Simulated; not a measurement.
# GeAs+ (quintet): one geometry, many settings

Aim: run GeAs+ (quintet) at one geometry under a spread of methods and options, and see what each costs and gives.

The runs use an electronic-structure code, Gaussian basis; the settings change from run to run.

17 further runs of the same task are left out: 5 that didn't finish, 12 set aside as unsound or not needed.

## 1. The geometry

The geometry is a PBE0/def2-TZVP stationary point (not a proven minimum) of the parent state, kept for this charge and spin. No spin-orbit coupling is included. The filled d shell of Ge, As may be among the frozen orbitals whatever the setting's name suggests; the logs give the count.

2 atoms, charge 1, spin multiplicity 5.

Atoms are counted from 1 here; the program's logs count them from 0.

Bond lengths: Ge1–As2 2.531 Å.

## 2. CCSD on UHF/cc-pVDZ

File in.yaml:

```yaml
crystal:
  periodic: [false, false, false]
  atoms:
    - {symbol: Ge, position_ang: [0.000000, 0.000000, 0.000000]}
    - {symbol: As, position_ang: [0.000000, 0.000000, 2.531100]}
basis:
  gaussian: {orbitals: cc-pVDZ}
total_charge: 1
magnetization: {spin_polarized: true, initial_magnetization: 4}
correlation: {method: ccsd, electrons: outside_noble_gas}
scf: {omitted_lower_state_checks: [cluster_reference]}
```

Run with:

```sh
$ dft run in.yaml --threads 1 --pin off --events-out ev --progress --plain --max-ram 2393MiB
```

Output, shortened:

```text
Functional definition: HF
  name "HF"
  cite "Fock, Z. Phys. 61, 126 (1930) doi:10.1007/BF01340294"
  parent pbe
[...]
658 factors; integrals over basis functions are off by at most 1.0e-3 eV
[...]
mean field -117259.22587639 eV, -4309.1970697994 hartree, gradient 1.0e-6 eV, S^2 6.019505; 3 other end points of the search recorded, 0 dependent functions left out
28 core orbitals not correlated: weight in the atoms' cores, before any rotation towards them, 1.000 or more for the frozen orbitals, at most 0.000 for the correlated occupied ones
reference -117259.22587639 eV, -4309.1970697994 hartree; 6, 2 occupied and 20, 24 virtual orbitals, 658 factors
second order -2.66403492 eV of doubles, -0.00000000 eV of singles
cycle   1  -3.21633681 eV  change   -5.5e-1 eV  update   6.7e-2
[...]
cycle  11  -3.44514888 eV  change   -6.4e-7 eV  update   4.1e-6
Total energy: -117262.67102527 eV, -4309.3236766853 hartree
Checks for a lower state left out: cluster_reference
```

It took 2.7 s on 1 thread of Arm Neoverse V2, shared host.

From the report: ⟨S²⟩ of the determinant 6.020 (pure quintet: 6.00); correlation -3.4451 eV; T1 0.019; largest double amplitude 0.08.

## 3. BCCD(T)/6-31G

File in.yaml:

```yaml
crystal:
  periodic: [false, false, false]
  atoms:
    - {symbol: Ge, position_ang: [0.000000, 0.000000, 0.000000]}
    - {symbol: As, position_ang: [0.000000, 0.000000, 2.531100]}
basis:
  gaussian: {orbitals: 6-31G}
total_charge: 1
magnetization: {spin_polarized: true, initial_magnetization: 4}
hamiltonian: {xc: {name: PBE0}}
correlation: {method: bccd_t, electrons: outside_noble_gas}
scf: {lower_state_search: light}
```

Launched as before.

Output, shortened:

```text
Functional definition: PBE0
  name "PBE0"
  cite "Adamo & Barone, J. Chem. Phys. 110, 6158 (1999) doi:10.1063/1.478522"
  cite "Perdew, Burke & Ernzerhof, Phys. Rev. Lett. 77, 3865 (1996) doi:10.1103/PhysRevLett.77.3865"
  parent pbe
[...]
504 factors; integrals over basis functions are off by at most 5.4e-4 eV
[...]
mean field -117314.95909728 eV, -4311.2452278896 hartree, gradient 7.4e-6 eV, S^2 6.003787; 0 other end points of the search recorded, 0 dependent functions left out
28 core orbitals not correlated: weight in the atoms' cores, before any rotation towards them, 0.999 or more for the frozen orbitals, at most 0.000 for the correlated occupied ones
reference -117242.12614347 eV, -4308.5686662052 hartree; 6, 2 occupied and 24, 28 virtual orbitals, 504 factors
second order -1.24025842 eV of doubles, -0.12995918 eV of singles
cycle   1  -1.62280215 eV  change   -2.6e-1 eV  update   5.5e-2
[...]
cycle  11  -1.76755343 eV  change    1.2e-6 eV  update   5.2e-6
perturbative correction -0.03221423 eV, -0.0011838510 hartree
Total energy: -117243.92591113 eV, -4308.6348064466 hartree
```

It took 2.6 s on 1 thread of Arm Neoverse V2, shared host.

From the report: ⟨S²⟩ of the determinant 6.004 (pure quintet: 6.00); correlation -1.7998 eV; largest double amplitude 0.10.

## 4. MP2 on ROHF/cc-pVDZ

File in.yaml:

```yaml
crystal:
  periodic: [false, false, false]
  atoms:
    - {symbol: Ge, position_ang: [0.000000, 0.000000, 0.000000]}
    - {symbol: As, position_ang: [0.000000, 0.000000, 2.531100]}
basis:
  gaussian: {orbitals: cc-pVDZ}
total_charge: 1
magnetization: {spin_polarized: false, initial_magnetization: 4}
correlation: {method: mp2, electrons: outside_noble_gas}
accuracy: high
```

The command is unchanged.

Output, shortened:

```text
Functional definition: HF
  name "HF"
  cite "Fock, Z. Phys. 61, 126 (1930) doi:10.1007/BF01340294"
  parent pbe
[...]
999 factors; integrals over basis functions are off by at most 4.5e-9 eV
[...]
mean field -117259.07365054 eV, -4309.1914756027 hartree, gradient 3.1e-8 eV, S^2 6.000000; 2 other end points of the search recorded, 0 dependent functions left out
28 core orbitals not correlated: weight in the atoms' cores, before any rotation towards them, 1.000 or more for the frozen orbitals, at most 0.000 for the correlated occupied ones
reference -117259.07365054 eV, -4309.1914756027 hartree; 6, 2 occupied and 20, 24 virtual orbitals, 999 factors
second order -2.73746765 eV of doubles, -0.07081227 eV of singles
Total energy: -117261.88193046 eV, -4309.2946779863 hartree
```

Run time: 3.3 s. Hardware: 1 thread of Arm Neoverse V2, shared host.

## 5. NEVPT4(SD)(8,6)/STO-3G

File in.yaml:

```yaml
crystal:
  periodic: [false, false, false]
  atoms:
    - {symbol: Ge, position_ang: [0.000000, 0.000000, 0.000000]}
    - {symbol: As, position_ang: [0.000000, 0.000000, 2.531100]}
basis:
  gaussian: {orbitals: STO-3G, point_charges: [{charge: 1.00, position_ang: [3.066, 0.721, -0.134]}]}
total_charge: 1
magnetization: {spin_polarized: false, initial_magnetization: 4}
correlation: {method: fic_nevpt4_sd, electrons: outside_noble_gas, active_space: {window: {electrons: 8, orbitals: 6}, states: [{multiplicity: 5, weights: [0.5, 1, 1]}]}}
accuracy: high
```

The command is unchanged.

Output, shortened:

```text
Functional definition: HF
  name "HF"
  cite "Fock, Z. Phys. 61, 126 (1930) doi:10.1007/BF01340294"
  parent pbe
[...]
432 factors; integrals over basis functions are off by at most 6.5e-9 eV
[...]
mean field -115938.29939087 eV, -4260.6539168127 hartree, gradient 3.3e-8 eV, S^2 6.000000; 5 other end points of the search recorded, 0 dependent functions left out
reference -115938.29939087 eV, -4260.6539168127 hartree; 34, 30 occupied and 2, 6 virtual orbitals, 432 factors
state -115938.21942274 eV, -4260.6509780382 hartree
state -115932.85683640 eV, -4260.4539066249 hartree
state -115931.97249143 eV, -4260.4214075467 hartree
state -115938.21942274 eV, -4260.6509780382 hartree; corrected -115939.18698555 eV, -4260.6865353156 hartree
state -115932.85683640 eV, -4260.4539066249 hartree; corrected -115935.27050378 eV, -4260.5426072651 hartree
state -115931.97249143 eV, -4260.4214075467 hartree; corrected -115933.11408656 eV, -4260.4633603940 hartree
Total energy: -115935.19123325 eV, -4260.5396941268 hartree
```

Wall time 1.6 s (1 thread of Arm Neoverse V2, shared host).

From the report: 15 determinants; active occupations (of the averaged states) 1.99, 1.40, 1.39, 1.21, 1.01, 1.00.

## 6. CCSD on UHF/cc-pVDZ

File in.yaml:

```yaml
crystal:
  periodic: [false, false, false]
  atoms:
    - {symbol: Ge, position_ang: [0.000000, 0.000000, 0.000000]}
    - {symbol: As, position_ang: [0.000000, 0.000000, 2.531100]}
basis:
  gaussian: {orbitals: cc-pVDZ}
total_charge: 1
magnetization: {spin_polarized: true, initial_magnetization: 4}
correlation: {method: ccsd, electrons: outside_noble_gas}
scf: {lower_state_search: light}
```

Same command.

Output, shortened:

```text
Functional definition: HF
  name "HF"
  cite "Fock, Z. Phys. 61, 126 (1930) doi:10.1007/BF01340294"
  parent pbe
[...]
658 factors; integrals over basis functions are off by at most 1.0e-3 eV
[...]
mean field -117259.22587639 eV, -4309.1970697994 hartree, gradient 1.0e-6 eV, S^2 6.019505; 5 other end points of the search recorded, 0 dependent functions left out
determinant -117259.22587639 eV, -4309.1970697994 hartree, with singles and doubles -117262.67129875 eV, -4309.3236867356 hartree
determinant -117256.23555437 eV, -4309.0871774921 hartree, with singles and doubles -117259.84354701 eV, -4309.2197687760 hartree
determinant -117256.08273175 eV, -4309.0815613645 hartree, with singles and doubles -117259.32347809 eV, -4309.2006565956 hartree
28 core orbitals not correlated: weight in the atoms' cores, before any rotation towards them, 1.000 or more for the frozen orbitals, at most 0.000 for the correlated occupied ones
reference -117259.22587639 eV, -4309.1970697994 hartree; 6, 2 occupied and 20, 24 virtual orbitals, 658 factors
second order -2.66403492 eV of doubles, -0.00000000 eV of singles
cycle   1  -3.44511844 eV  change    3.0e-4 eV  update   8.8e-4
[...]
cycle   7  -3.44514827 eV  change   -1.2e-6 eV  update   2.2e-6
Total energy: -117262.67102466 eV, -4309.3236766630 hartree
```

It took 6 s on 1 thread of Arm Neoverse V2, shared host.

From the report: ⟨S²⟩ of the determinant 6.020 (pure quintet: 6.00); correlation -3.4451 eV; T1 0.019; largest double amplitude 0.08.

## 7. CASSCF(8,6)/cc-pVDZ

File in.yaml:

```yaml
crystal:
  periodic: [false, false, false]
  atoms:
    - {symbol: Ge, position_ang: [0.000000, 0.000000, 0.000000]}
    - {symbol: As, position_ang: [0.000000, 0.000000, 2.531100]}
basis:
  gaussian: {orbitals: cc-pVDZ}
total_charge: 1
magnetization: {spin_polarized: false, initial_magnetization: 4}
correlation: {active_space: {window: {electrons: 8, orbitals: 6}}}
scf: {lower_state_search: off}
```

Launched as before.

Output:

```text
Functional definition: HF
  name "HF"
  cite "Fock, Z. Phys. 61, 126 (1930) doi:10.1007/BF01340294"
  parent pbe
  exchange = exact_x
  correlation = 0
these checks for a lower state are left out or cut short: stability, starts, cluster_reference, orbital_swaps, neighbouring_geometries, increment
658 factors; integrals over basis functions are off by at most 1.0e-3 eV
mean field evaluation 1: about -117258.6758 eV, gradient 5.5e0 eV
mean field evaluation 2: about -117258.6789 eV, gradient 5.5e0 eV
mean field evaluation 4: about -117259.0650 eV, gradient 6.4e-1 eV
mean field evaluation 8: about -117259.0736 eV, gradient 9.0e-3 eV
mean field -117259.07358340 eV, -4309.1914731351 hartree, gradient 2.7e-6 eV, S^2 6.000000; 0 other end points of the search recorded, 0 dependent functions left out
reference -117259.07358340 eV, -4309.1914731351 hartree; 34, 30 occupied and 20, 24 virtual orbitals, 658 factors
state -117259.08080774 eV, -4309.1917386248 hartree
Total energy: -117259.08080774 eV, -4309.1917386248 hartree
Checks for a lower state left out: stability, starts, cluster_reference, orbital_swaps, neighbouring_geometries, increment
```

It took 1.3 s on 1 thread of Arm Neoverse V2, shared host.

From the report: 15 determinants; active occupations 2.00, 2.00, 1.00, 1.00, 1.00, 1.00.

## 8. CCSDT(Q)/B on ROHF/cc-pVDZ

in.yaml, as its differences from that of step 7:

```diff
@@ -9,3 +9,3 @@
 magnetization: {spin_polarized: false, initial_magnetization: 4}
-correlation: {active_space: {window: {electrons: 8, orbitals: 6}}}
-scf: {lower_state_search: off}
+hamiltonian: {pseudopotentials: {relativity: scalar}}
+correlation: {method: ccsdt_q_b, electrons: outside_noble_gas, diis_vectors: 2}
```

The command is unchanged.

Output, shortened:

```text
Functional definition: HF
  name "HF"
  cite "Fock, Z. Phys. 61, 126 (1930) doi:10.1007/BF01340294"
  parent pbe
[...]
1049 factors; integrals over basis functions are off by at most 1.6e-7 eV
[...]
mean field -118252.91060148 eV, -4345.7143099027 hartree, gradient 4.4e-6 eV, S^2 6.000000; 5 other end points of the search recorded, 0 dependent functions left out
[...]
determinant -118252.91060148 eV, -4345.7143099027 hartree, with singles and doubles -118256.45940058 eV, -4345.8447258643 hartree
determinant -118250.04930132 eV, -4345.6091590614 hartree, with singles and doubles -118253.67531303 eV, -4345.7424125338 hartree
determinant -118249.41218825 eV, -4345.5857455879 hartree, with singles and doubles -118253.10022280 eV, -4345.7212783578 hartree
28 core orbitals not correlated: weight in the atoms' cores, before any rotation towards them, 1.000 or more for the frozen orbitals, at most 0.000 for the correlated occupied ones
reference -118252.91060148 eV, -4345.7143099027 hartree; 6, 2 occupied and 20, 24 virtual orbitals, 1049 factors
second order -2.71937288 eV of doubles, -0.06959209 eV of singles
cycle   1  -3.33820584 eV  change   -5.5e-1 eV  update   7.1e-2
[...]
cycle  23  -3.66014461 eV  change   -3.4e-7 eV  update   6.6e-7
perturbative correction -0.00524138 eV, -0.0001926172 hartree
Total energy: -118256.57598747 eV, -4345.8490103534 hartree
Relativity: scalar
```

Run time: 11 s. Hardware: 1 thread of Arm Neoverse V2, shared host.

From the report: correlation -3.6654 eV; T1 0.025; largest double amplitude 0.09.

## 9. CCSD(T) on ROHF/cc-pVDZ

in.yaml, as its differences from that of step 8:

```diff
@@ -9,3 +9,3 @@
 magnetization: {spin_polarized: false, initial_magnetization: 4}
-hamiltonian: {pseudopotentials: {relativity: scalar}}
-correlation: {method: ccsdt_q_b, electrons: outside_noble_gas, diis_vectors: 2}
+correlation: {method: ccsd_t, electrons: outside_noble_gas, diis_vectors: 1}
+output: {forces: true}
```

Launched as before.

Output, shortened:

```text
Functional definition: HF
  name "HF"
  cite "Fock, Z. Phys. 61, 126 (1930) doi:10.1007/BF01340294"
  parent pbe
[...]
658 factors; integrals over basis functions are off by at most 1.0e-3 eV
[...]
mean field -117259.07358340 eV, -4309.1914731351 hartree, gradient 2.7e-6 eV, S^2 6.000000; 4 other end points of the search recorded, 0 dependent functions left out
[...]
determinant -117259.07358340 eV, -4309.1914731351 hartree, with singles and doubles -117262.64760131 eV, -4309.3228158708 hartree
determinant -117256.16568891 eV, -4309.0846099836 hartree, with singles and doubles -117259.82298065 eV, -4309.2190129761 hartree
determinant -117255.60412067 eV, -4309.0639727316 hartree, with singles and doubles -117259.33488435 eV, -4309.2010757681 hartree
28 core orbitals not correlated: weight in the atoms' cores, before any rotation towards them, 1.000 or more for the frozen orbitals, at most 0.000 for the correlated occupied ones
reference -117259.07358340 eV, -4309.1914731351 hartree; 6, 2 occupied and 20, 24 virtual orbitals, 658 factors
second order -2.73747346 eV of doubles, -0.07081328 eV of singles
cycle   1  -3.57377653 eV  change    2.4e-4 eV  update   7.2e-4
[...]
cycle  11  -3.57383000 eV  change    1.0e-6 eV  update   9.6e-7
perturbative correction -0.09186267 eV, -0.0033758910 hartree
[...]
Total energy: -117262.73927607 eV, -4309.3261848561 hartree
Atom 0 at     0.000000     0.000000     0.000000 Å, force    -0.000000     0.000000    -1.197654 eV/Å
Atom 1 at     0.000000     0.000000     2.531100 Å, force    -0.000000    -0.000000     1.197654 eV/Å
Dipole moment:     0.000000    -0.000000    -0.187235 e Å
```

It took 6.5 s on 1 thread of Arm Neoverse V2, shared host.

From the report: correlation -3.6657 eV; T1 0.024; largest double amplitude 0.08.

## 10. CCSDT on UHF/def2-SVP

File in.yaml:

```yaml
crystal:
  periodic: [false, false, false]
  atoms:
    - {symbol: Ge, position_ang: [0.000000, 0.000000, 0.000000]}
    - {symbol: As, position_ang: [0.000000, 0.000000, 2.531100]}
basis:
  gaussian: {orbitals: def2-SVP}
total_charge: 1
magnetization: {spin_polarized: true, initial_magnetization: 4}
correlation: {method: ccsdt, electrons: outside_noble_gas, diis_vectors: 12}
accuracy: high
```

Same command.

Output, shortened:

```text
Functional definition: HF
  name "HF"
  cite "Fock, Z. Phys. 61, 126 (1930) doi:10.1007/BF01340294"
  parent pbe
[...]
1043 factors; integrals over basis functions are off by at most 4.7e-9 eV
[...]
mean field -117246.06773140 eV, -4308.7135168898 hartree, gradient 2.8e-8 eV, S^2 6.019815; 5 other end points of the search recorded, 0 dependent functions left out
determinant -117246.06773140 eV, -4308.7135168898 hartree, with singles and doubles -117249.59658569 eV, -4308.8431998933 hartree
determinant -117243.06294113 eV, -4308.6030928841 hartree, with singles and doubles -117246.75539374 eV, -4308.7387880148 hartree
determinant -117242.95101928 eV, -4308.5989798321 hartree, with singles and doubles -117246.25217465 eV, -4308.7202950542 hartree
28 core orbitals not correlated: weight in the atoms' cores, before any rotation towards them, 1.000 or more for the frozen orbitals, at most 0.000 for the correlated occupied ones
reference -117246.06773140 eV, -4308.7135168898 hartree; 6, 2 occupied and 30, 34 virtual orbitals, 1043 factors
second order -2.73822854 eV of doubles, -0.00000000 eV of singles
cycle   1  -3.28746830 eV  change   -5.5e-1 eV  update   7.2e-2
[...]
cycle  25  -3.64035467 eV  change   4.1e-10 eV  update  2.9e-10
Total energy: -117249.70808607 eV, -4308.8472974565 hartree
```

It took 16 s on 1 thread of Arm Neoverse V2, shared host.

From the report: ⟨S²⟩ of the determinant 6.020 (pure quintet: 6.00); correlation -3.6404 eV; T1 0.022; largest double amplitude 0.09.

## 11. All runs side by side

| level | correlated | functions | energy (eV) | time |
| --- | --- | --- | --- | --- |
| CCSD on UHF/cc-pVDZ | outside noble gas | 54 | -117262.6710 | 2.7 s |
| BCCD(T)/6-31G (on PBE0 orbitals) | outside noble gas | 58 | -117243.9259 | 2.6 s |
| MP2 on ROHF/cc-pVDZ | outside noble gas | 54 | -117261.8819 | 3.3 s |
| NEVPT4(SD)(8,6)/STO-3G (mean of several states, beside a point charge) | outside noble gas | 36 | -115935.1912 | 1.6 s |
| CCSD on UHF/cc-pVDZ | outside noble gas | 54 | -117262.6710 | 6 s |
| CASSCF(8,6)/cc-pVDZ |  | 54 | -117259.0808 | 1.3 s |
| CCSDT(Q)/B on ROHF/cc-pVDZ (relativity set) | outside noble gas | 54 | -118256.5760 | 11 s |
| CCSD(T) on ROHF/cc-pVDZ | outside noble gas | 54 | -117262.7393 | 6.5 s |
| CCSDT on UHF/def2-SVP | outside noble gas | 64 | -117249.7081 | 16 s |

## 12. Results

| quantity | value |
| --- | --- |
| runs | 9 |
| quickest | CASSCF(8,6)/cc-pVDZ, 1.3 s |
| slowest | CCSDT on UHF/def2-SVP, 16 s |

In words: Total energies in different bases, with other cores or another treatment of relativity can't be set against each other. CCSDT on UHF/def2-SVP took 12 times as long as CASSCF(8,6)/cc-pVDZ; the jobs differ in more than the method.
